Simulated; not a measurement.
**Rb2Mg: one candidate structure**

Aim: relax Rb2Mg from this start, structure listed in a database for this formula (C2/m, No. 12), and see where it ends.

Program: an electronic-structure code. Level of theory: DFT PBE, scalar-relativistic, plane waves, PAW. These are calculated values, not measurements.

**1. The system as given**

It takes space group C2/m (No. 12, monoclinic). Conventional cell: a = 15.393 Å, b = 4.647 Å, c = 11.187 Å, α = 90.00°, β = 112.01°, γ = 90.00°. Around Rb (site symmetry m) lie 3 Mg at 4.10 to 4.38 Å and 1 Rb at 4.45 Å. Rb (site symmetry m) is surrounded by 2 Rb at 4.10 to 4.45 Å and 4 Mg at 4.13 to 4.44 Å. Around Mg (site symmetry m) lie 2 Mg at 3.10 Å.

Coordinates:

```cif
data_structure
_symmetry_space_group_name_H-M 'C2/m'
_symmetry_Int_Tables_number 12
_cell_length_a 15.3934
_cell_length_b 4.6471
_cell_length_c 11.1867
_cell_angle_alpha 90.000
_cell_angle_beta 112.009
_cell_angle_gamma 90.000
_cell_volume 741.92
loop_
_atom_site_label
_atom_site_type_symbol
_atom_site_symmetry_multiplicity
_atom_site_Wyckoff_symbol
_atom_site_fract_x
_atom_site_fract_y
_atom_site_fract_z
_atom_site_occupancy
Rb1 Rb 4 i 0.67049 0.50000 0.13699 1
Rb2 Rb 4 i 0.51756 0.00000 0.69096 1
Mg1 Mg 4 i 0.70184 0.50000 0.54303 1
```

**2. A first look at the start**

input.yaml reads:

```yaml
crystal:
  lattice:
    - [7.696706, -2.323554, 0.0]
    - [7.696706, 2.323554, 0.0]
    - [-4.192199, 0.0, 10.371444]
  atoms:
    - { symbol: Rb, position: [0.17049, 0.17049, 0.136992] }
    - { symbol: Rb, position: [0.82951, 0.82951, 0.863008] }
    - { symbol: Rb, position: [0.517558, 0.517558, 0.690963] }
    - { symbol: Rb, position: [0.482442, 0.482442, 0.309037] }
    - { symbol: Mg, position: [0.201836, 0.201836, 0.54303] }
    - { symbol: Mg, position: [0.798164, 0.798164, 0.45697] }
basis:
  ecutwfc: 420
kpoints:
  mp_grid: { grid: [4, 4, 2] }
hamiltonian:
  xc: pbe
scf:
  occupations: { method: gaussian, width: 0.1 }
  lower_state_search: "off"
output:
  forces: true
  stress: true
  eigenvalues: true
```

Command:

```bash
$ dft run input.yaml --threads 1 --pin off --max-ram 2560MiB --backend cpu --events-out ev --progress --plain --runs-dir out
```

Output, cut to the lines that bear on the results:

```text
Warning: RAYON_NUM_THREADS=1 ignored (pool sized by the plan → 1); use --threads N
[...]
Pseudopotentials: kind: paw
Pseudopotential: Rb, paw, valence charge 9, recommended cutoff 420 eV (normal), Rb.paw
Pseudopotential: Mg, paw, valence charge 10, recommended cutoff 420 eV (normal), Mg.paw
Functional definition: PBE
[...]
Crystal: 6 atoms, lattice volume = 370.960 Å³
Basis set: ecut = 420 eV, 7259 PW (Γ), exchange–correlation on 108×108×150 points (8 copies of the dense FFT grid, shifted against one another)
Bands: 34, of which v1, the nominal top of the filled ones, is band 28 counted from 1 (27 counted from 0)
Symmetry: 4 space group operations
Space group: C2/m (ITA 12), of the structure as read, at distance tolerance 7.2e-5 Å
[...]
SCF converged after 9 iterations
Free energy (F): -16915.922284 eV
[...]
E sigma→0 (E₀):  -16915.902280 eV
Entropy (-TS):   -0.040007 eV (-6.668 meV/atom)
Fermi energy:    2.709401 eV
[...]
--- Forces (eV/Å), atoms counted from 1 ---
  atom   1  Rb     0.02858497     0.00000000     0.03315826
  atom   2  Rb    -0.02858497     0.00000000    -0.03315826
  atom   3  Rb     0.01096372     0.00000000    -0.02357617
  atom   4  Rb    -0.01096372     0.00000000     0.02357617
  atom   5  Mg    -0.08244917     0.00000000     0.04437589
  atom   6  Mg     0.08244917     0.00000000    -0.04437589
[...]
--- Stress (GPa, compression-positive) ---
       -0.037046       0.000000      -0.073001
        0.000000       0.343526       0.000000
       -0.073001       0.000000      -0.104379
  P = ⅓ Tr σ = 0.0674 GPa (0.674 kbar)
--- Band table (eV; the first three rows and the last of 14) ---
[...]
```

Run time: 9.7 s. Hardware: 1 thread of Arm Neoverse V2, shared host; peak memory 0.56 GiB.

From the probe: pressure 0.1 GPa, largest force 0.09 eV/Å, gap on this mesh none (metal). The gap decides the next run's mesh: 8×8×4 points.

(Part 1 of 3 ends here.)
